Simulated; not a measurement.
# HfNCl: a jump into a vacancy on the N sites, part 3 of 3

Aim: for HfNCl, relax the cell and find the energy that an atom of N needs to jump into a neighbouring vacancy.

DFT PBE+D3(BJ), scalar-relativistic, plane waves, PAW. The steps go on from the part before.

## 5. Relaxing around the vacancy

File input.yaml:

```yaml
crystal:
  lattice:
    - [-7.1475624545, 0.0, 0.0]
    - [-3.5737812272, 6.1899706607, 0.0]
    - [-3.5737812272, 2.0633235536, -9.2233545193]
  atoms:
    - { symbol: Hf, position: [0.3805286054, 0.8805286054, 0.3584141839] }
    - { symbol: Hf, position: [0.3805286054, 0.3805286054, 0.3584141839] }
    - { symbol: Hf, position: [0.8805286054, 0.8805286054, 0.3584141839] }
    - { symbol: Hf, position: [0.8805286054, 0.3805286054, 0.3584141839] }
    - { symbol: Hf, position: [0.6194713946, 0.1194713946, 0.6415858161] }
    - { symbol: Hf, position: [0.6194713946, 0.6194713946, 0.6415858161] }
    - { symbol: Hf, position: [0.1194713946, 0.1194713946, 0.6415858161] }
    - { symbol: Hf, position: [0.1194713946, 0.6194713946, 0.6415858161] }
    - { symbol: "N", position: [0.3022812031, 0.3022812031, 0.5931563908] }
    - { symbol: "N", position: [0.8022812031, 0.8022812031, 0.5931563908] }
    - { symbol: "N", position: [0.8022812031, 0.3022812031, 0.5931563908] }
    - { symbol: "N", position: [0.6977187969, 0.1977187969, 0.4068436092] }
    - { symbol: "N", position: [0.6977187969, 0.6977187969, 0.4068436092] }
    - { symbol: "N", position: [0.1977187969, 0.1977187969, 0.4068436092] }
    - { symbol: "N", position: [0.1977187969, 0.6977187969, 0.4068436092] }
    - { symbol: Cl, position: [0.1124423105, 0.6124423105, 0.1626730685] }
    - { symbol: Cl, position: [0.1124423105, 0.1124423105, 0.1626730685] }
    - { symbol: Cl, position: [0.6124423105, 0.6124423105, 0.1626730685] }
    - { symbol: Cl, position: [0.6124423105, 0.1124423105, 0.1626730685] }
    - { symbol: Cl, position: [0.8875576895, 0.3875576895, 0.8373269315] }
    - { symbol: Cl, position: [0.8875576895, 0.8875576895, 0.8373269315] }
    - { symbol: Cl, position: [0.3875576895, 0.3875576895, 0.8373269315] }
    - { symbol: Cl, position: [0.3875576895, 0.8875576895, 0.8373269315] }
total_charge: 3
basis:
  ecutwfc: 420
kpoints:
  mp_grid: { grid: [6, 6, 4] }
hamiltonian:
  xc: pbe
  dispersion: d3bj
scf:
  occupations: { method: gaussian, width: 0.05 }
output:
  forces: true
  stress: true
  eigenvalues: true
  write_density: true
  write_potential: true
  elf: true
  volumetric_format: npy
relax:
  adjacent_minimum: "off"
  f_tol: 0.02
  max_steps: 50
```

The run is started by

```sh
$ dft run input.yaml --threads 4 --pin off --max-ram 9216MiB --backend cpu --events-out ev --progress --plain --runs-dir out
```

The program printed:

```text
Warning: crystal.symmetry: narrowed to the stabiliser of the k-point mesh — unitary ops 6 → 2; excluded 4 operations that carry a point of the 6×6×4 mesh (shift [0, 0, 0]) off the mesh (the run samples exactly the mesh kpoints.mp_grid names, as under crystal.symmetry.detect: false, and its converged state has the mesh's symmetry, not the crystal's; ε∞, the Born charges and the force constants of a linear response (`dielectric:` by the response, `phonons.method: dfpt`) are averaged over those of the crystal's operations that the state keeps within a tolerance, where `mesh_tensors`, `unaveraged_element` or `gamma_mean_max_change_ev_ang2` stands beside them; a row that `dielectric.field_direction` solves alone is averaged likewise, with nothing beside; a Γ-centred mesh of equal divisions is mapped onto itself by every operation and keeps the whole group, as does a half-shifted one under kpoints.further_shifts: images)
Warning: output.stress: scf.convergence.dr2_threshold = 1e-7 eV (the SCF's general default) is looser than the 2.3e-9 eV advised for a printed stress (1e-10 eV for each atom of the cell: 23). What an SCF threshold leaves in a stress goes as its square root, and in the free energy as the threshold itself, and one threshold admits the most on a small cell: of the crystals measured, under no hybrid functional and no lock of the moments, on runs that ended without the residual-converged pass, on stresses that held no estimate of that error, the worst erred by over 100 MPa in a component at 1e-7 eV an atom and by under 5 at 1e-10. Every solve of this run answers to scf.convergence.dr2_threshold, and the tensor of one is reported: a single SCF on the reported geometry and on this run's grids (its basis.xc_grid and basis.ecutrho_ratio typed), with scf.convergence.dr2_threshold at 2.3e-9 eV or tighter, prints it and tightens no other solve. Else set scf.convergence.dr2_threshold to 2.3e-9 eV or tighter. The threshold is an SCF's pass mark: one that does not reach it within its budget of iterations ends unconverged, or closes short of it on a stop that the run arms, and scf.convergence.dr2_threshold's page says what that costs each kind of run
Warning: RAYON_NUM_THREADS=4 ignored (pool sized by the plan → 4); use --threads N
Engine: dft, aarch64-unknown-linux-gnu
Pseudopotentials: kind: paw
Pseudopotential: Hf, paw, valence charge 26, recommended cutoff 420 eV (normal), Hf.paw
Pseudopotential: N, paw, valence charge 5, recommended cutoff 420 eV (normal), N.paw
Pseudopotential: Cl, paw, valence charge 7, recommended cutoff 420 eV (normal), Cl.paw
Functional definition: PBE
  parameter kappa = 0.804
  parameter beta = 0.06672455060314922
  exchange = pbe_x(kappa = kappa, mu = beta*pi^2/3)
  correlation = pbe_c(beta = beta)
Crystal: 23 atoms, lattice volume = 408.071 Å³
Basis set: ecut = 420 eV, 7969 PW (Γ), exchange–correlation on 96×96×144 points (8 copies of the dense FFT grid, shifted against one another)
Bands: 178, of which v1, the nominal top of the filled ones, is band 148 counted from 1 (147 counted from 0)
Symmetry: 2 space group operations
k-points: 47 of 144 (time reversal used)
Non-local potential: Hf, projectors of the file, l = 0: 3, l = 1: 2, l = 2: 2, l = 3: 3
Non-local potential: N, projectors of the file, l = 0: 2, l = 1: 2, l = 2: 1
Non-local potential: Cl, projectors of the file, l = 0: 2, l = 1: 2, l = 2: 2
PAW form: soft (Blöchl's): semilocal exchange-correlation on the pseudo side does not see the compensation charge
PAW one-centre angular grid: Hf, 590 points (default); XC on 64 Gauss nodes
PAW one-centre angular grid: N, 110 points (default); XC on 64 Gauss nodes
PAW one-centre angular grid: Cl, 110 points (default); XC on 64 Gauss nodes
Initial density: superposition of atomic densities (neutral atoms scaled as one to the charged cell's electrons: chi_scale 0, normalization atom), corrected by the library's trained network
Initial wavefunctions: pseudopotential atomic-orbital guess
Functional: x = pbe(κ = 0.804, μ = 0.2195149727645171), c = pbe(β = 0.06672455060314922)
SCF iter   1: F=—  HF=-137183.781549 eV  |F-HF|=—  |Δ(HF+E_count)|=         —  Δρ=5.81e-2  dr2=4.82e1  ethr=1.77e-3  ⟨swp⟩=6.0  Hψ=27092  notcnv=0  defer=851
preconditioner: auto → LDOS  [metal: Δε(μ)=0.034 eV  Ē_g=17.331 eV  σ=0.050 eV  W_gap=0.33  n_scr=108 (ndim 8)  ℏωp=30.8 eV  f_vac=0.116  D(μ)=6.78/eV (n_scr^D=28)  β→1.0]
SCF iter   2: F=—  HF=-137187.645840 eV  |F-HF|=—  |Δ(HF+E_count)|=    3.86e0  Δρ=7.09e-2  dr2=5.39e1  ethr=1.77e-3  ⟨swp⟩=4.0  Hψ=19401  notcnv=0  defer=1118
preconditioner: auto → Resta (q_TF=auto, 2.586 Å⁻¹)  ε∞=4.9  [insulator: Δε(μ)=0.167 eV  Ē_g=15.654 eV  σ=0.050 eV  W_gap=0.98  n_scr=108 (ndim 8)  ℏωp=30.8 eV  f_vac=0.134  D(μ)=0.30/eV (n_scr^D=0)  ε∞_Penn≈4.9  β→0.5]
SCF iter   3: F=—  HF=-137174.768263 eV  |F-HF|=—  |Δ(HF+E_count)|=    1.29e1  Δρ=1.88e-2  dr2=3.46e0  ethr=1.77e-3  ⟨swp⟩=3.3  Hψ=17017  notcnv=0  defer=1201
SCF iter   4: F=—  HF=-137174.199734 eV  |F-HF|=—  |Δ(HF+E_count)|=   5.69e-1  Δρ=7.39e-3  dr2=4.28e-1  ethr=1.17e-3  ⟨swp⟩=2.7  Hψ=11104  notcnv=0  defer=1179
SCF iter   5: F=—  HF=-137174.175961 eV  |F-HF|=—  |Δ(HF+E_count)|=   2.38e-2  Δρ=5.53e-3  dr2=2.89e-1  ethr=1.45e-4  ⟨swp⟩=2.0  Hψ=11037  notcnv=0  defer=1179
SCF iter   6: F=—  HF=-137174.162535 eV  |F-HF|=—  |Δ(HF+E_count)|=   1.34e-2  Δρ=2.26e-3  dr2=3.68e-2  ethr=9.77e-5  ⟨swp⟩=2.0  Hψ=7418  notcnv=0  defer=1179
SCF iter   7: F=—  HF=-137174.160697 eV  |F-HF|=—  |Δ(HF+E_count)|=   1.84e-3  Δρ=9.01e-4  dr2=6.26e-3  ethr=1.24e-5  ⟨swp⟩=2.0  Hψ=14161  notcnv=0  defer=1179
SCF iter   8: F=—  HF=-137174.162117 eV  |F-HF|=—  |Δ(HF+E_count)|=   1.42e-3  Δρ=6.58e-4  dr2=3.04e-3  ethr=2.12e-6  ⟨swp⟩=2.0  Hψ=14356  notcnv=0  defer=1179
SCF iter   9: F=—  HF=-137174.161498 eV  |F-HF|=—  |Δ(HF+E_count)|=   6.19e-4  Δρ=3.75e-4  dr2=1.64e-3  ethr=1.03e-6  ⟨swp⟩=2.0  Hψ=12787  notcnv=0  defer=1179
SCF iter  10: F=—  HF=-137174.161404 eV  |F-HF|=—  |Δ(HF+E_count)|=   9.41e-5  Δρ=6.70e-5  dr2=3.95e-5  ethr=5.54e-7  ⟨swp⟩=1.6  Hψ=7373  notcnv=0  defer=1179
SCF iter  11: F=—  HF=-137174.161414 eV  |F-HF|=—  |Δ(HF+E_count)|=   9.85e-6  Δρ=4.70e-5  dr2=1.33e-5  ethr=3.38e-9  ⟨swp⟩=19.8  Hψ=96283  notcnv=0
SCF iter  12: F=—  HF=-137174.161418 eV  |F-HF|=—  |Δ(HF+E_count)|=   3.41e-6  Δρ=3.82e-5  dr2=1.11e-5  ethr=3.38e-9  ⟨swp⟩=11.3  Hψ=82449  notcnv=0
SCF iter  13: F=-137174.161417 eV  HF=-137174.161417 eV  |F-HF|=2.60e-7  |Δ(HF+E_count)|=   6.76e-7  Δρ=1.01e-5  dr2=6.85e-7  ethr=3.38e-9  ⟨swp⟩=11.0  Hψ=79545  notcnv=0
SCF 1 converged in 13 iterations: F = -137174.161417 eV  dr2 = 6.85e-7
relax step   1: F+E_penalty+E_count = -137174.16141663 eV  Δ(F+E_penalty+E_count) = +0.000e0 eV  max|allowed force component| = 4.089e0 eV/Å  Δτ_max = 0.0000 Å  (13 SCF iters, dr2 threshold 1.00e-5 eV, accepted)
Initial density: handed on by an earlier stage of this run
Initial wavefunctions: those handed on with the density
iter 1 solved again at ethr=1.48e-3 eV; its pass at ethr=3.10e-3 eV (dr2=4.39e0 eV) is discarded
SCF iter   1: F=—  HF=-137177.372903 eV  |F-HF|=—  |Δ(HF+E_count)|=         —  Δρ=2.42e-2  dr2=4.37e0  ethr=1.48e-3  ⟨swp⟩=1.0  Hψ=29217  notcnv=0  defer=869
preconditioner: auto → Resta (q_TF=auto, 2.586 Å⁻¹)  ε∞=4.4  [insulator: Δε(μ)=1.117 eV  Ē_g=16.689 eV  σ=0.050 eV  W_gap=1.00  n_scr=108 (ndim 8)  ℏωp=30.8 eV  f_vac=0.129  D(μ)=0.00/eV (n_scr^D=0)  ε∞_Penn≈4.4]
SCF iter   2: F=—  HF=-137176.320190 eV  |F-HF|=—  |Δ(HF+E_count)|=    1.05e0  Δρ=9.65e-3  dr2=6.31e-1  ethr=1.48e-3  ⟨swp⟩=3.0  Hψ=14186  notcnv=0  defer=870
SCF iter   3: F=—  HF=-137176.161581 eV  |F-HF|=—  |Δ(HF+E_count)|=   1.59e-1  Δρ=3.56e-3  dr2=6.77e-2  ethr=2.13e-4  ⟨swp⟩=3.1  Hψ=14191  notcnv=0  defer=1152
SCF iter   4: F=—  HF=-137176.152263 eV  |F-HF|=—  |Δ(HF+E_count)|=   9.32e-3  Δρ=1.89e-3  dr2=1.61e-2  ethr=2.29e-5  ⟨swp⟩=2.0  Hψ=13974  notcnv=0  defer=1192
SCF iter   5: F=—  HF=-137176.149165 eV  |F-HF|=—  |Δ(HF+E_count)|=   3.10e-3  Δρ=4.38e-4  dr2=1.02e-3  ethr=5.45e-6  ⟨swp⟩=2.3  Hψ=14884  notcnv=0  defer=1187
SCF iter   6: F=—  HF=-137176.149275 eV  |F-HF|=—  |Δ(HF+E_count)|=   1.10e-4  Δρ=2.27e-4  dr2=2.19e-4  ethr=3.44e-7  ⟨swp⟩=2.0  Hψ=14072  notcnv=0  defer=1187
```

Wall time 7.4 min (4 threads of Arm Neoverse V1, shared host).

It was stopped at the time limit.

## 6. Results

The summary covers parts 1 to 3. Changes of volume or cell count from the first structure of part 1.

| quantity | value |
| --- | --- |
| relaxed cell (conventional) | a = 3.574 Å, b = 3.574 Å, c = 27.670 Å, α = 90.00°, β = 90.00°, γ = 120.00° |
| space group (0.01 Å) | R-3m (No. 166) |
| volume | 17.00 Å³/atom |
| N vacancy, atoms relaxed | timeout |

In words: The relaxed volume is 2.6 % smaller than at the start. Against the measured lattice constant a of HfNCl, 3.58 Å (powder; “Superconductivity in Ybx(Me)yHfNCl (Me = NH3 and THF)”, 2012, arxiv:1207.2073), the calculated 3.574 Å is off by -0.2 %. Against the measured lattice constant c of HfNCl, 27.71 Å (powder; “Superconductivity in Ybx(Me)yHfNCl (Me = NH3 and THF)”, 2012, arxiv:1207.2073), the calculated 27.670 Å is off by -0.1 %. That is the cell relaxed with PBE+D3(BJ), without thermal expansion or zero-point motion. This part did not finish, so it gives no result. These runs have no spin-orbit coupling; with Hf it would split and shift bands.
